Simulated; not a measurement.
# Zr4FeCo: energies, forces and stress near the listed structure, part 2 of 3

A set of self-consistent runs on Zr4FeCo under swapped elements, distortions that keep the symmetry, to map its energy surface near the listed cell.

DFT PBEsol, scalar-relativistic, plane waves, PAW. The steps go on from the part before.

## (5) Substitution of an element, cell strained: Co → Cr, first probe

The change: Cr takes all sites of Co, and lengths are scaled by 1.008 as a first guess of the size; strain xx, yy, zz, yz, xz, xy = +4.4, +4.4, +4.4, +0.0, +0.0, +0.0 %.

input.yaml

```yaml
crystal:
  lattice:
    - [-3.3087511682, 3.3087511682, 2.9903663366]
    - [3.3087511682, -3.3087511682, 2.9903663366]
    - [3.3087511682, 3.3087511682, -2.9903663366]
  atoms:
    - { symbol: Zr, position: [0.9269653575, 0.4269653575, 0.853930715] }
    - { symbol: Zr, position: [0.5730346425, 0.0730346425, 0.146069285] }
    - { symbol: Zr, position: [0.0730346425, 0.9269653575, 0.5] }
    - { symbol: Zr, position: [0.4269653575, 0.5730346425, 0.5] }
    - { symbol: Fe, position: [0.5, 0.5, 0.0], spin: 4.0 }
    - { symbol: Cr, position: [0.0, 0.0, 0.0], spin: 3.0 }
basis:
  ecutwfc: 420
kpoints:
  mp_grid: { grid: [4, 4, 4] }
hamiltonian:
  xc: pbesol
scf:
  occupations: { method: gaussian, width: 0.1 }
  lower_state_search: "off"
output:
  forces: true
  stress: true
  eigenvalues: true
  populations: true
magnetization:
  spin_polarized: true
```

On the command line:

```
dft run input.yaml --threads 1 --pin off --max-ram 2560MiB --backend cpu --events-out ev --progress --plain --runs-dir out
```

Standard output:

```text
Warning: RAYON_NUM_THREADS=1 ignored (pool sized by the plan → 1); use --threads N
Engine: dft, x86_64-unknown-linux-gnu
Pseudopotentials: kind: paw
Pseudopotential: Zr, paw, valence charge 12, recommended cutoff 420 eV (normal), Zr.paw
Pseudopotential: Fe, paw, valence charge 16, recommended cutoff 420 eV (normal), Fe.paw
Pseudopotential: Cr, paw, valence charge 14, recommended cutoff 420 eV (normal), Cr.paw
Functional definition: PBEsol
  exchange = pbesol_x
  correlation = pbesol_c
Crystal: 6 atoms, lattice volume = 130.952 Å³
Basis set: ecut = 420 eV, 2545 PW (Γ), exchange–correlation on 80×80×80 points (8 copies of the dense FFT grid, shifted against one another)
Bands: 51, of which v1, the nominal top of the filled ones, is band 39 counted from 1 (38 counted from 0)
Symmetry: 8 space group operations
Space group: I422 (ITA 97), of the structure as read, at distance tolerance 5.1e-5 Å
Magnetic group: BNS 97.151 (UNI 811), of the structure as read, at distance tolerance 5.1e-5 Å
k-points: 13 of 64 (time reversal used)
Non-local potential: Zr, projectors of the file, l = 0: 3, l = 1: 2, l = 2: 2, l = 3: 2
Non-local potential: Fe, projectors of the file, l = 0: 3, l = 1: 2, l = 2: 3, l = 3: 1
Non-local potential: Cr, projectors of the file, l = 0: 3, l = 1: 2, l = 2: 3, l = 3: 1
PAW form: soft (Blöchl's): semilocal exchange-correlation on the pseudo side does not see the compensation charge
PAW frozen core: Zr, regenerated for the run's functional, and the local potential with it (the file was generated under x = pbe(κ = 0.804, μ = 0.2195149727645171), c = pbe(β = 0.06672455060314922))
PAW frozen core: Fe, regenerated for the run's functional, and the local potential with it (the file was generated under x = pbe(κ = 0.804, μ = 0.2195149727645171), c = pbe(β = 0.06672455060314922))
PAW frozen core: Cr, regenerated for the run's functional, and the local potential with it (the file was generated under x = pbe(κ = 0.804, μ = 0.2195149727645171), c = pbe(β = 0.06672455060314922))
PAW one-centre angular grid: Zr, 590 points (default); XC on 64 Gauss nodes
PAW one-centre angular grid: Fe, 590 points (default); XC on 64 Gauss nodes
PAW one-centre angular grid: Cr, 590 points (default); XC on 64 Gauss nodes
Initial density: superposition of atomic densities (chi_scale 0.1, normalization cell)
Starting moments: Σ|m| = 7 μB on 2 of 6 sites
Initial wavefunctions: pseudopotential atomic-orbital guess
Functional: x = pbesol(κ = 0.804, μ = 0.12345679012345678), c = pbesol(β = 0.046)
SCF iter   1: F=—  HF=-24315.829072 eV  |F-HF|=—  |Δ(HF+E_count)|=         —  Δρ=1.29e-1 (↑1.29e-1 ↓1.24e-1)  dr2=7.15e1  dr2_m=8.91e0  M=2.683 μB ∫|m|=3.340 μB  β_m=0.30  ethr=3.10e-3  ⟨swp⟩=4.7  Hψ=4290  notcnv=0
preconditioner: auto → Kerker (q_TF=auto, 2.503 Å⁻¹)  [metal: Δε(μ)=0.011 eV  Ē_g=3.916 eV  σ=0.100 eV  W_gap=0.06  n_scr=42 (ndim 8)  ℏωp=17.8 eV  f_vac=0.000  D(μ)=8.07/eV (n_scr^D=78)]
spin=Collinear: Kerker preconditioning applied to the charge; magnetization (m = ρ↑ − ρ↓) channel mixes plain (no charge-response kernel on spin).
SCF iter   2: F=—  HF=-24316.995811 eV  |F-HF|=—  |Δ(HF+E_count)|=    1.17e0  Δρ=1.44e-1 (↑1.44e-1 ↓1.35e-1)  dr2=1.18e2  dr2_m=2.85e0  M=3.587 μB ∫|m|=5.344 μB  β_m=0.30  ethr=3.10e-3  ⟨swp⟩=4.0  Hψ=3410  notcnv=0  defer=110
SCF iter   3: F=—  HF=-24311.359475 eV  |F-HF|=—  |Δ(HF+E_count)|=    5.64e0  Δρ=6.07e-2 (↑5.29e-2 ↓6.07e-2)  dr2=5.09e0  dr2_m=3.25e0  M=3.333 μB ∫|m|=5.396 μB  β_m=0.30  ethr=3.10e-3  ⟨swp⟩=3.4  Hψ=3561  notcnv=0  defer=103
SCF iter   4: F=—  HF=-24310.934286 eV  |F-HF|=—  |Δ(HF+E_count)|=   4.25e-1  Δρ=4.84e-2 (↑4.84e-2 ↓2.72e-2)  dr2=5.01e0  dr2_m=1.02e0  M=3.752 μB ∫|m|=6.446 μB  β_m=0.30  ethr=3.10e-3  ⟨swp⟩=2.7  Hψ=1918  notcnv=0  defer=100
SCF iter   5: F=—  HF=-24310.780787 eV  |F-HF|=—  |Δ(HF+E_count)|=   1.53e-1  Δρ=4.25e-2 (↑3.15e-2 ↓4.25e-2)  dr2=5.99e-1  dr2_m=1.57e0  M=3.464 μB ∫|m|=6.306 μB  β_m=0.30  ethr=3.10e-3  ⟨swp⟩=2.2  Hψ=1931  notcnv=0  defer=91
SCF iter   6: F=—  HF=-24310.991190 eV  |F-HF|=—  |Δ(HF+E_count)|=   2.10e-1  Δρ=3.67e-2 (↑3.48e-2 ↓3.67e-2)  dr2=9.98e-1  dr2_m=1.38e0  M=3.167 μB ∫|m|=5.993 μB  β_m=0.30  ethr=7.68e-4  ⟨swp⟩=2.5  Hψ=1859  notcnv=0  defer=86
Mixer restart at iter 6: flushing history
spin-set hold released at iteration 6 (the charge has settled, or the pull on large starting moments outlasts its swing): the magnetisation degrees of freedom join the quasi-Newton model from the next iteration; the mixer history was flushed
SCF iter   7: F=—  HF=-24311.167798 eV  |F-HF|=—  |Δ(HF+E_count)|=   1.77e-1  Δρ=3.14e-2 (↑3.14e-2 ↓2.41e-2)  dr2=1.92e0  dr2_m=6.38e-1  M=2.935 μB ∫|m|=6.152 μB  β_m=0.37  ethr=7.68e-4  ⟨swp⟩=2.5  Hψ=2205  notcnv=0  defer=92
SCF iter   8: F=—  HF=-24311.643185 eV  |F-HF|=—  |Δ(HF+E_count)|=   4.75e-1  Δρ=6.34e-2 (↑3.65e-2 ↓6.34e-2)  dr2=1.05e1  dr2_m=1.52e0  M=2.510 μB ∫|m|=5.192 μB  β_m=0.10  ethr=7.68e-4  ⟨swp⟩=3.0  Hψ=2489  notcnv=0  defer=97  recentre
SCF iter   9: F=—  HF=-24311.177034 eV  |F-HF|=—  |Δ(HF+E_count)|=   4.66e-1  Δρ=2.65e-2 (↑2.65e-2 ↓1.62e-2)  dr2=1.30e-1  dr2_m=5.41e-1  M=2.787 μB ∫|m|=5.926 μB  β_m=0.06  ethr=7.68e-4  ⟨swp⟩=2.7  Hψ=2080  notcnv=0  defer=100
SCF iter  10: F=—  HF=-24311.270181 eV  |F-HF|=—  |Δ(HF+E_count)|=   9.31e-2  Δρ=1.97e-2 (↑1.97e-2 ↓1.38e-2)  dr2=4.66e-2  dr2_m=3.33e-1  M=2.501 μB ∫|m|=5.723 μB  β_m=0.48  ethr=1.66e-4  ⟨swp⟩=1.9  Hψ=1522  notcnv=0  defer=95
SCF iter  11: F=—  HF=-24311.379906 eV  |F-HF|=—  |Δ(HF+E_count)|=   1.10e-1  Δρ=3.99e-3 (↑3.99e-3 ↓3.43e-3)  dr2=9.83e-3  dr2_m=1.53e-2  M=2.004 μB ∫|m|=5.023 μB  β_m=0.75  ethr=5.98e-5  ⟨swp⟩=2.3  Hψ=2170  notcnv=0  defer=94
SCF iter  12: F=—  HF=-24311.390495 eV  |F-HF|=—  |Δ(HF+E_count)|=   1.06e-2  Δρ=2.16e-3 (↑2.16e-3 ↓1.82e-3)  dr2=4.63e-3  dr2_m=3.99e-3  M=2.068 μB ∫|m|=4.814 μB  β_m=0.87  ethr=1.26e-5  ⟨swp⟩=2.1  Hψ=1888  notcnv=0  defer=87
SCF iter  13: F=—  HF=-24311.395373 eV  |F-HF|=—  |Δ(HF+E_count)|=   4.88e-3  Δρ=1.29e-3 (↑4.18e-4 ↓1.29e-3)  dr2=1.54e-3  dr2_m=8.18e-4  M=2.099 μB ∫|m|=4.594 μB  β_m=0.94  ethr=5.94e-6  ⟨swp⟩=2.1  Hψ=1999  notcnv=0  defer=87
SCF iter  14: F=—  HF=-24311.396227 eV  |F-HF|=—  |Δ(HF+E_count)|=   8.54e-4  Δρ=7.11e-4 (↑7.11e-4 ↓2.64e-4)  dr2=1.09e-3  dr2_m=1.56e-4  M=2.111 μB ∫|m|=4.511 μB  β_m=0.97  ethr=1.98e-6  ⟨swp⟩=2.0  Hψ=1684  notcnv=0  defer=87
SCF iter  15: F=—  HF=-24311.396331 eV  |F-HF|=—  |Δ(HF+E_count)|=   1.04e-4  Δρ=4.66e-4 (↑2.65e-4 ↓4.66e-4)  dr2=8.18e-4  dr2_m=2.32e-5  M=2.111 μB ∫|m|=4.472 μB  β_m=0.98  ethr=1.39e-6  ⟨swp⟩=2.0  Hψ=1611  notcnv=0  defer=87
SCF iter  16: F=—  HF=-24311.396306 eV  |F-HF|=—  |Δ(HF+E_count)|=   2.48e-5  Δρ=2.01e-4 (↑2.01e-4 ↓1.85e-4)  dr2=1.15e-4  dr2_m=1.97e-5  M=2.109 μB ∫|m|=4.465 μB  β_m=0.97  ethr=1.05e-6  ⟨swp⟩=1.7  Hψ=1339  notcnv=0  defer=87
SCF iter  17: F=—  HF=-24311.396314 eV  |F-HF|=—  |Δ(HF+E_count)|=   8.05e-6  Δρ=1.50e-4 (↑1.50e-4 ↓5.55e-5)  dr2=1.76e-5  dr2_m=1.15e-5  M=2.109 μB ∫|m|=4.468 μB  β_m=0.98  ethr=1.47e-7  ⟨swp⟩=1.6  Hψ=1378  notcnv=0  defer=87
SCF iter  18: F=—  HF=-24311.396333 eV  |F-HF|=—  |Δ(HF+E_count)|=   1.85e-5  Δρ=1.69e-4 (↑1.69e-4 ↓1.53e-4)  dr2=1.54e-4  dr2_m=1.19e-6  M=2.110 μB ∫|m|=4.478 μB  β_m=0.98  ethr=2.25e-8  ⟨swp⟩=2.0  Hψ=1656  notcnv=0  defer=88
SCF iter  19: F=—  HF=-24311.396330 eV  |F-HF|=—  |Δ(HF+E_count)|=   2.73e-6  Δρ=4.02e-5 (↑4.02e-5 ↓3.51e-5)  dr2=9.27e-6  dr2_m=1.33e-7  M=2.111 μB ∫|m|=4.489 μB  β_m=0.82  ethr=2.25e-8  ⟨swp⟩=2.1  Hψ=1954  notcnv=0  defer=88
SCF iter  20: F=—  HF=-24311.396330 eV  |F-HF|=—  |Δ(HF+E_count)|=   4.46e-7  Δρ=2.01e-5 (↑1.01e-5 ↓2.01e-5)  dr2=1.34e-6  dr2_m=4.56e-8  M=2.111 μB ∫|m|=4.490 μB  β_m=0.91  ethr=1.19e-8  ⟨swp⟩=1.4  Hψ=1257  notcnv=0  defer=88
SCF iter  21: F=—  HF=-24311.396330 eV  |F-HF|=—  |Δ(HF+E_count)|=   3.19e-8  Δρ=5.32e-6 (↑3.42e-6 ↓5.32e-6)  dr2=1.08e-7  dr2_m=1.90e-9  M=2.111 μB ∫|m|=4.490 μB  β_m=0.95  ethr=1.72e-9  ⟨swp⟩=1.5  Hψ=1348  notcnv=0  defer=88
SCF iter  22: F=-24311.396330 eV  HF=-24311.396330 eV  |F-HF|=1.49e-8  |Δ(HF+E_count)|=   2.21e-9  Δρ=1.85e-6 (↑1.30e-6 ↓1.85e-6)  dr2=1.55e-8  dr2_m=1.98e-10  M=2.111 μB ∫|m|=4.490 μB  ethr=1.28e-10  ⟨swp⟩=9.3  Hψ=4556  notcnv=0
SCF 1 converged in 22 iterations: F = -24311.396330 eV  dr2 = 1.55e-8
SCF converged after 22 iterations
Magnetization: 2.1109 μB (40.0555 up, 37.9445 down)
Absolute magnetization: 4.4913 μB (∫|ρ↑−ρ↓|, with the PAW one-centre terms)
Spin contamination: 0.6208 ħ² per cell (⟨S²⟩ above its minimum at these occupations)
Per-site moments (μB) at R_I (Å): [(-0.16024681910389607, 1.1795380342810198), (-0.1602468191038957, 1.17953803428102), (-0.16024681910389604, 1.1795380342810198), (-0.16024681910389596, 1.1795380342810198), (1.251208338284561, 1.1795380342810198), (1.9082580147461543, 1.1795380342810198)]
Free energy (F): -24311.396330 eV
Harris-Foulkes:  -24311.396330 eV  (|F-HF|=1.49e-8)
Internal energy: -24311.361865 eV  (E = F + TS)
E sigma→0 (E₀):  -24311.379098 eV
Entropy (-TS):   -0.034464 eV (-5.744 meV/atom)
Fermi energy:    12.618055 eV
--- Per-component energies (eV) ---
  E_band       = -975.106710
  E_kinetic    = 2009.716862
  E_local      = -7514.634431  (includes V_loc(G=0)·N_el)
  E_nonlocal   = 627.713757
  E_hartree    = 2923.615093
  E_xc         = -889.496823
  E_vxc        = -1079.585394  (∫ρ·V_xc dr)
  E_paw        = -14103.491786  (= ΣΔE_a)
  E_vpaw       = -865.542503  (= ΣTr[D̂ρ^β])
  E_aug_tail   = 0.001278  (compensation charges beyond the density's cutoff)
  E_ewald      = -7365.787899
  E_core_change = 1.002083  (= ΣΔE_core)
  E_smearing   = -0.034464  (= −TS)
  E_closure    = 0.000000  (closes the sum)
  Σ components = -24311.396330   (vs F -24311.396330, Δ=0.00e0)
--- Forces (eV/Å), atoms counted from 1 ---
  atom   1  Zr     0.15902664     0.15902664    -0.00000000
  atom   2  Zr    -0.15902664    -0.15902664     0.00000000
  atom   3  Zr     0.15902664    -0.15902664     0.00000000
  atom   4  Zr    -0.15902664     0.15902664    -0.00000000
  atom   5  Fe    -0.00000000     0.00000000     0.00000000
  atom   6  Cr     0.00000000    -0.00000000    -0.00000000
  max |Σ_I F_I| component: 8.33e-17 eV/Å
--- Stress (GPa, compression-positive) ---
      -14.136742      -0.000000       0.000000
       -0.000000     -14.136742       0.000000
        0.000000       0.000000     -15.478281
  P = ⅓ Tr σ = -14.5839 GPa (-145.839 kbar)
--- Band table (eV; the first three rows and the last of 26) ---
  k-point 0 ↑: bands = ["-74.3020", "-59.1467", "-40.5277", "-40.5277", "-40.3993", "-36.0033", "-35.9558", "-35.9305", "-35.9305", "-30.6190", "-30.6144", "-30.6144", "-14.2296", "-14.1186", "-14.1186", "-14.0756", "-14.0756", "-14.0404", "-14.0161", "-13.8552", "-13.8201", "-13.8183", "-13.8183", "-13.7910", "6.8727", "9.6768", "9.8207", "10.1546", "10.1546", "10.5609", "10.7056", "11.1338", "11.1637", "11.5878", "11.5878", "11.8138", "12.4881", "12.4881", "12.6706", "13.1787", "13.1787", "13.3184", "13.3514", "13.3855", "13.3855", "13.5054", "14.1805", "14.2174", "14.5165", "15.4485", "15.4485"]
  k-point 1 ↑: bands = ["-74.3020", "-59.1467", "-40.5279", "-40.5276", "-40.3994", "-35.9941", "-35.9592", "-35.9365", "-35.9305", "-30.6184", "-30.6145", "-30.6129", "-14.1927", "-14.1331", "-14.1304", "-14.1203", "-14.0610", "-13.9752", "-13.9541", "-13.8983", "-13.8858", "-13.8361", "-13.8125", "-13.7937", "7.4121", "9.6440", "9.8940", "10.3256", "10.3803", "10.4753", "10.6553", "10.8672", "11.1199", "11.6021", "11.7129", "11.8699", "12.1681", "12.2576", "12.3997", "12.7859", "13.0124", "13.0716", "13.2401", "13.2427", "13.4479", "13.5850", "14.2184", "14.6938", "14.9692", "15.1134", "15.3420"]
  k-point 2 ↑: bands = ["-74.3020", "-59.1467", "-40.5281", "-40.5276", "-40.3995", "-35.9807", "-35.9641", "-35.9452", "-35.9306", "-30.6177", "-30.6147", "-30.6113", "-14.1464", "-14.1428", "-14.1259", "-14.0939", "-14.0426", "-14.0158", "-13.9648", "-13.9166", "-13.9038", "-13.8419", "-13.8129", "-13.8014", "8.4270", "9.2630", "10.0991", "10.1356", "10.1425", "10.3830", "10.8324", "11.1127", "11.1249", "11.4648", "11.6737", "11.6882", "11.9278", "12.0918", "12.3357", "12.3400", "12.9668", "13.1184", "13.1705", "13.2344", "13.3730", "13.6118", "14.4636", "14.6087", "14.8892", "15.2635", "15.3418"]
  k-point 12 ↓: bands = ["-72.9197", "-57.2655", "-39.1506", "-39.1506", "-39.0988", "-36.0676", "-36.0676", "-36.0629", "-36.0356", "-28.7844", "-28.7844", "-28.7068", "-14.3610", "-14.3541", "-14.2406", "-14.1890", "-14.1741", "-14.1741", "-14.0882", "-13.9652", "-13.9652", "-13.9481", "-13.9254", "-13.9254", "9.8958", "9.9470", "9.9658", "9.9658", "10.6464", "11.3751", "11.4948", "11.6142", "11.6142", "11.8436", "11.8436", "11.9442", "12.1773", "12.2737", "12.5714", "12.8918", "12.9997", "13.5464", "13.5464", "14.2342", "14.2342", "14.5374", "14.8037", "14.8037", "15.0345", "15.0887", "15.3108"]
--- Löwdin populations: 6 sites ---
  site symbol       q [e]    m [muB]
     0     Zr     11.8767    -0.2984
     1     Zr     11.8767    -0.2984
     2     Zr     11.8767    -0.2984
     3     Zr     11.8767    -0.2984
     4     Fe     15.8388     1.2737
     5     Cr     14.0447     2.0870
  spilling = 0.007816 (of n_electrons = 78.000000)
```

Wall time 15 s (1 thread of Intel Xeon 6975P-C (Granite Rapids), shared host); peak memory 0.56 GiB.

Site by site:

```csv
atom,moment in the atom's sphere (μB),Löwdin electrons
Zr1,-0.16,11.88
Zr2,-0.16,11.88
Zr3,-0.16,11.88
Zr4,-0.16,11.88
Fe5,1.25,15.84
Cr6,1.91,14.04
```

The Löwdin counts miss 0.61 of the 78 electrons, which the atomic orbitals do not span, so they are no charges.

[end of part 2 of 3]
